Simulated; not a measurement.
# ZnSe: a Zn vacancy, part 3 of 3

What does a Zn vacancy do to the electrons of ZnSe (F-43m host)? The defect is relaxed in a supercell and its densities are compared with the perfect crystal's.

DFT PBE, scalar-relativistic, plane waves, PAW. The steps go on from the part before.

## 5. Energy-resolved densities of the defect cell

File input.yaml:

```yaml
crystal:
  lattice:
    - [0.0, 8.5014, 8.5014]
    - [8.5014, 0.0, 8.5014]
    - [8.5014, 8.5014, 0.0]
  atoms:
    - { symbol: Zn, position: [0.0028033864, 0.0029057034, 0.3254200914], spin: 0.01 }
    - { symbol: Zn, position: [0.0027255164, 0.0026719342, 0.66885006], spin: 0.01 }
    - { symbol: Zn, position: [0.0027361962, 0.3260069851, 0.002501343], spin: 0.01 }
    - { symbol: Zn, position: [0.0006827912, 0.3330485189, 0.3330799457] }
    - { symbol: Zn, position: [0.0030962794, 0.3245260961, 0.669046967], spin: 0.01 }
    - { symbol: Zn, position: [0.0028563106, 0.6689875995, 0.0031524587], spin: 0.01 }
    - { symbol: Zn, position: [0.0027930254, 0.6687876602, 0.3256076473], spin: 0.01 }
    - { symbol: Zn, position: [0.0004488059, 0.6663871333, 0.6664974253] }
    - { symbol: Zn, position: [0.3252933522, 0.0029466489, 0.0028320023], spin: 0.01 }
    - { symbol: Zn, position: [0.3330191138, 0.00069049, 0.3330165526] }
    - { symbol: Zn, position: [0.3255833385, 0.0026995281, 0.6687837351], spin: 0.01 }
    - { symbol: Zn, position: [0.3330352535, 0.3329307756, 0.0006975607] }
    - { symbol: Zn, position: [0.3330113344, 0.3331134064, 0.3331427399] }
    - { symbol: Zn, position: [0.3324601931, 0.3324966586, 0.6675052082] }
    - { symbol: Zn, position: [0.3255489338, 0.6687591353, 0.0029103307], spin: 0.01 }
    - { symbol: Zn, position: [0.3324625449, 0.6674415262, 0.3325284303] }
    - { symbol: Zn, position: [0.3324197694, 0.6674419572, 0.6674068058] }
    - { symbol: Zn, position: [0.6690665038, 0.0030338341, 0.0031618051], spin: 0.01 }
    - { symbol: Zn, position: [0.6687891002, 0.0028378968, 0.3254845145], spin: 0.01 }
    - { symbol: Zn, position: [0.6664259408, 0.0004301108, 0.6667159716] }
    - { symbol: Zn, position: [0.66876299, 0.3256108361, 0.0026342871], spin: 0.01 }
    - { symbol: Zn, position: [0.6674202886, 0.3324589195, 0.3325884606] }
    - { symbol: Zn, position: [0.6674287965, 0.3324306974, 0.6674526456] }
    - { symbol: Zn, position: [0.666455045, 0.666655521, 0.0005676049] }
    - { symbol: Zn, position: [0.6674494209, 0.6674340942, 0.3324033709] }
    - { symbol: Zn, position: [0.6666049364, 0.6663449866, 0.6663344623] }
    - { symbol: Se, position: [0.0795118092, 0.0801219479, 0.0794078275], spin: 0.11 }
    - { symbol: Se, position: [0.0830726651, 0.0831081974, 0.4169457165], spin: 0.05 }
    - { symbol: Se, position: [0.0797523203, 0.0788661502, 0.7614634625], spin: 0.11 }
    - { symbol: Se, position: [0.083089524, 0.4169278298, 0.0831318611], spin: 0.05 }
    - { symbol: Se, position: [0.0830983427, 0.4167741784, 0.4168809993], spin: 0.05 }
    - { symbol: Se, position: [0.0825040787, 0.4159988331, 0.7506025276], spin: 0.02 }
    - { symbol: Se, position: [0.0797221676, 0.7612607839, 0.0798939459], spin: 0.11 }
    - { symbol: Se, position: [0.0824933414, 0.7508312197, 0.4161030727], spin: 0.02 }
    - { symbol: Se, position: [0.0824047151, 0.7504928799, 0.7507705489], spin: 0.02 }
    - { symbol: Se, position: [0.4169347386, 0.0830362196, 0.0831663535], spin: 0.05 }
    - { symbol: Se, position: [0.4168059921, 0.0831282584, 0.4168319029], spin: 0.05 }
    - { symbol: Se, position: [0.4160202684, 0.0825098922, 0.7505550157], spin: 0.02 }
    - { symbol: Se, position: [0.4168124772, 0.4167865297, 0.0831002045], spin: 0.05 }
    - { symbol: Se, position: [0.4166789714, 0.4165826313, 0.416628645], spin: 0.02 }
    - { symbol: Se, position: [0.4165502889, 0.4167030612, 0.7500541534], spin: 0.02 }
    - { symbol: Se, position: [0.4160443497, 0.7505947322, 0.0825523658], spin: 0.02 }
    - { symbol: Se, position: [0.4165412316, 0.7500464495, 0.4166566601], spin: 0.02 }
    - { symbol: Se, position: [0.4162054663, 0.7504595565, 0.750705171], spin: 0.02 }
    - { symbol: Se, position: [0.7614262489, 0.0798327766, 0.0796210992], spin: 0.11 }
    - { symbol: Se, position: [0.7505861472, 0.0823926745, 0.4163786774], spin: 0.02 }
    - { symbol: Se, position: [0.7507371576, 0.0825133397, 0.7506974922], spin: 0.02 }
    - { symbol: Se, position: [0.7505201985, 0.4162671569, 0.0824512195], spin: 0.02 }
    - { symbol: Se, position: [0.750040423, 0.4165331654, 0.4165847286], spin: 0.02 }
    - { symbol: Se, position: [0.7506424418, 0.4159220627, 0.7507037849], spin: 0.02 }
    - { symbol: Se, position: [0.7507902166, 0.7506684759, 0.0826096427], spin: 0.02 }
    - { symbol: Se, position: [0.750568159, 0.7508036622, 0.4158577139], spin: 0.02 }
    - { symbol: Se, position: [0.7499071509, 0.7498862239, 0.7500213483], spin: 0.02 }
magnetization:
  spin_polarized: true
basis:
  ecutwfc: 420
  fft_grid_basis: typed
kpoints:
  mp_grid: { grid: [1, 1, 1] }
hamiltonian:
  xc: pbe
  pseudopotentials: { kind: paw }
scf:
  occupations: { method: gaussian, width: 0.05 }
  n_extra_bands: 19
output:
  forces: true
  stress: false
  eigenvalues: true
  bader: false
  write_density: false
  volumetric_format: npy
  populations: true
  band_densities:
    - { e_range: [-0.25, 0.25] }
    - { e_range: [-1.2, 0.0] }
    - { e_range: [0.0, 1.2] }
    - { e_range: [-0.11, 0.05] }
    - { e_range: [-0.89, -0.39] }
    - { e_range: [1.19, 1.27] }
    - { e_range: [-1.93, -1.3] }
  dos:
    e_range: [-30, 8]
    de: 0.02
    method: { smearing: { sigma: 0.03, scheme: gaussian } }
    projected: { site_lists: { Se: [Se], Zn: [Zn] } }
checkpoint:
  read: start.run
  write: ck
  compress: false
  write_wavefunctions: false
  write_every: 100000
```

Launch:

```bash
$ dft run input.yaml --threads 8 --pin off --max-ram 16384MiB --backend cpu --events-out ev --progress --plain --runs-dir out
```

The program printed, cut to the lines that bear on the results:

```text
Warning: the band count 391 (scf.n_extra_bands) hosts the net moment |M| = 1.2000 μB (N_el = 744) but caps the reachable moment at 2·n_bands − N_el = 38.0000 μB, below the 448 bands that the automatic rule leaves for it — a moment growing past the seed, or the majority channel's smearing [...]
Warning: checkpoint.read: spin seed differs: saved c4a37d085876…, current 265937e681b1…; the loaded state replaces the seed-built initial guess (but the starting_ns of a DFT+U solve that opens without the state's occupation matrices), so the run may converge into the producing seed's [...]
Warning: RAYON_NUM_THREADS=8 ignored (pool sized by the plan → 8); use --threads N
[...]
    51     Se     17.0559     0.0379
    52     Se     17.0582     0.0272
  spilling = 0.006667 (of n_electrons = 744.000000)
--- Band densities, each state counted as filled ---
  window                                       electrons  max residual (eV)  cut levels
  e_range: [-0.25, 0.25]             3.000000 + 3.000000             2.3e-6           0
  e_range: [-1.2, 0]               19.000000 + 16.000000             3.3e-6           0
  e_range: [0, 1.2]                  0.000000 + 3.000000             2.3e-6           0
  e_range: [-0.11, 0.05]             3.000000 + 3.000000             2.3e-6           0
  e_range: [-0.89, -0.39]          16.000000 + 16.000000             3.3e-6           0
  e_range: [1.19, 1.27]              1.000000 + 1.000000             7.5e-7           0
  e_range: [-1.93, -1.3]           24.000000 + 24.000000             3.0e-6           0
```

It took 35 s on 8 threads of Arm Neoverse V1, shared host; peak memory 4.4 GiB.

A state near the Fermi level.

The state is partly localised: about 30 % lies on the atoms within 3.2 Å of the site, which are 10 % of all atoms; the largest shares are on four Se atoms 2.3 Å from the site (30 % together).
Its character is Se 4p (95 %).
The window holds 6 spin-orbitals, partly filled.
The perfect supercell's gap is 1.3 eV at this level.

## 6. The defect with charge -2

File input.yaml:

```yaml
crystal:
  lattice:
    - [0.0, 8.5014, 8.5014]
    - [8.5014, 0.0, 8.5014]
    - [8.5014, 8.5014, 0.0]
  atoms:
    - { symbol: Zn, position: [0.0028033864, 0.0029057034, 0.3254200914] }
    - { symbol: Zn, position: [0.0027255164, 0.0026719342, 0.66885006] }
    - { symbol: Zn, position: [0.0027361962, 0.3260069851, 0.002501343] }
    - { symbol: Zn, position: [0.0006827912, 0.3330485189, 0.3330799457] }
    - { symbol: Zn, position: [0.0030962794, 0.3245260961, 0.669046967] }
    - { symbol: Zn, position: [0.0028563106, 0.6689875995, 0.0031524587] }
    - { symbol: Zn, position: [0.0027930254, 0.6687876602, 0.3256076473] }
    - { symbol: Zn, position: [0.0004488059, 0.6663871333, 0.6664974253] }
    - { symbol: Zn, position: [0.3252933522, 0.0029466489, 0.0028320023] }
    - { symbol: Zn, position: [0.3330191138, 0.00069049, 0.3330165526] }
    - { symbol: Zn, position: [0.3255833385, 0.0026995281, 0.6687837351] }
    - { symbol: Zn, position: [0.3330352535, 0.3329307756, 0.0006975607] }
    - { symbol: Zn, position: [0.3330113344, 0.3331134064, 0.3331427399] }
    - { symbol: Zn, position: [0.3324601931, 0.3324966586, 0.6675052082] }
    - { symbol: Zn, position: [0.3255489338, 0.6687591353, 0.0029103307] }
    - { symbol: Zn, position: [0.3324625449, 0.6674415262, 0.3325284303] }
    - { symbol: Zn, position: [0.3324197694, 0.6674419572, 0.6674068058] }
    - { symbol: Zn, position: [0.6690665038, 0.0030338341, 0.0031618051] }
    - { symbol: Zn, position: [0.6687891002, 0.0028378968, 0.3254845145] }
    - { symbol: Zn, position: [0.6664259408, 0.0004301108, 0.6667159716] }
    - { symbol: Zn, position: [0.66876299, 0.3256108361, 0.0026342871] }
    - { symbol: Zn, position: [0.6674202886, 0.3324589195, 0.3325884606] }
    - { symbol: Zn, position: [0.6674287965, 0.3324306974, 0.6674526456] }
    - { symbol: Zn, position: [0.666455045, 0.666655521, 0.0005676049] }
    - { symbol: Zn, position: [0.6674494209, 0.6674340942, 0.3324033709] }
    - { symbol: Zn, position: [0.6666049364, 0.6663449866, 0.6663344623] }
    - { symbol: Se, position: [0.0795118092, 0.0801219479, 0.0794078275], spin: 0.11 }
    - { symbol: Se, position: [0.0830726651, 0.0831081974, 0.4169457165] }
    - { symbol: Se, position: [0.0797523203, 0.0788661502, 0.7614634625], spin: 0.11 }
    - { symbol: Se, position: [0.083089524, 0.4169278298, 0.0831318611] }
    - { symbol: Se, position: [0.0830983427, 0.4167741784, 0.4168809993] }
    - { symbol: Se, position: [0.0825040787, 0.4159988331, 0.7506025276] }
    - { symbol: Se, position: [0.0797221676, 0.7612607839, 0.0798939459], spin: 0.11 }
    - { symbol: Se, position: [0.0824933414, 0.7508312197, 0.4161030727] }
    - { symbol: Se, position: [0.0824047151, 0.7504928799, 0.7507705489] }
    - { symbol: Se, position: [0.4169347386, 0.0830362196, 0.0831663535] }
    - { symbol: Se, position: [0.4168059921, 0.0831282584, 0.4168319029] }
    - { symbol: Se, position: [0.4160202684, 0.0825098922, 0.7505550157] }
    - { symbol: Se, position: [0.4168124772, 0.4167865297, 0.0831002045] }
    - { symbol: Se, position: [0.4166789714, 0.4165826313, 0.416628645] }
    - { symbol: Se, position: [0.4165502889, 0.4167030612, 0.7500541534] }
    - { symbol: Se, position: [0.4160443497, 0.7505947322, 0.0825523658] }
    - { symbol: Se, position: [0.4165412316, 0.7500464495, 0.4166566601] }
    - { symbol: Se, position: [0.4162054663, 0.7504595565, 0.750705171] }
    - { symbol: Se, position: [0.7614262489, 0.0798327766, 0.0796210992], spin: 0.11 }
    - { symbol: Se, position: [0.7505861472, 0.0823926745, 0.4163786774] }
    - { symbol: Se, position: [0.7507371576, 0.0825133397, 0.7506974922] }
    - { symbol: Se, position: [0.7505201985, 0.4162671569, 0.0824512195] }
    - { symbol: Se, position: [0.750040423, 0.4165331654, 0.4165847286] }
    - { symbol: Se, position: [0.7506424418, 0.4159220627, 0.7507037849] }
    - { symbol: Se, position: [0.7507902166, 0.7506684759, 0.0826096427] }
    - { symbol: Se, position: [0.750568159, 0.7508036622, 0.4158577139] }
    - { symbol: Se, position: [0.7499071509, 0.7498862239, 0.7500213483] }
magnetization:
  spin_polarized: true
total_charge: -2
basis:
  ecutwfc: 420
  fft_grid_basis: typed
kpoints:
  mp_grid: { grid: [1, 1, 1] }
hamiltonian:
  xc: pbe
  pseudopotentials: { kind: paw }
scf:
  occupations: { method: gaussian, width: 0.05 }
output:
  forces: true
  stress: false
  eigenvalues: true
  bader: true
  write_density: true
  volumetric_format: npy
  populations: true
```

Launch:

```bash
$ dft run input.yaml --threads 8 --pin off --max-ram 16384MiB --backend cpu --events-out ev --progress --plain --runs-dir out
```

The program printed, cut to the lines that bear on the results:

```text
Warning: RAYON_NUM_THREADS=8 ignored (pool sized by the plan → 8); use --threads N
[...]
[... 4 set-up lines as earlier in the session ...]
[...]
Crystal: 53 atoms, lattice volume = 1228.857 Å³
Basis set: ecut = 420 eV, 23973 PW (Γ), exchange–correlation on 162×162×162 points (8 copies of the dense FFT grid, shifted against one another)
[...]
WARN: the starting moments were not kept: the SCF closed with an absolute magnetisation of 2.0e-5 μB, where they sum to 0.44 μB in size (4 sites). That is at most 0.1 of that sum. Measured as dr2_m measures the in/out step, that magnetisation stands 7.4e-12 eV from none, at or under the [...]
    39     Se     -0.8187     0.0003     0.0000
    40     Se     -0.8187     0.0003     0.0000
    41     Se     -0.8213     0.0003     0.0000
    42     Se     -0.8188     0.0003     0.0000
    43     Se     -0.8217     0.0002     0.0000
    44     Se     -0.7686     0.0008     0.0000
    45     Se     -0.8216     0.0002     0.0000
    46     Se     -0.8214     0.0002     0.0000
    47     Se     -0.8217     0.0002     0.0000
    48     Se     -0.8188     0.0003     0.0000
    49     Se     -0.8214     0.0002     0.0000
    50     Se     -0.8212     0.0003     0.0000
    51     Se     -0.8212     0.0003     0.0000
    52     Se     -0.8166     0.0004     0.0000
  estimated error of the sums over rays = 4.1e-4 e
```

Run time: 2 min. Hardware: 8 threads of Arm Neoverse V1, shared host; peak memory 3.2 GiB.

## 7. Outcome

The summary covers parts 1 to 3.

| quantity | value |
| --- | --- |
| gap of the perfect supercell on its mesh | 1.25 eV |
| neutral defect | moment 1.94 μB, largest force 0.02 eV/Å |
| charge -2 | moment 0.00 μB, largest force 0.30 eV/Å |

In words: The supercell carries 1.9 μB. The unpaired spin is partly localised: about 40 % lies on the atoms within 3.2 Å of the site, which are 10 % of all atoms; the largest shares are on four Se atoms 2.3 Å from the site (40 % together). The state is partly localised: about 30 % lies on the atoms within 3.2 Å of the site, which are 10 % of all atoms; the largest shares are on four Se atoms 2.3 Å from the site (30 % together). Its character is Se 4p (95 %). In a cell this small the defect feels its images, so levels broaden into bands. A semilocal functional narrows the host's gap and tends to spread defect states.
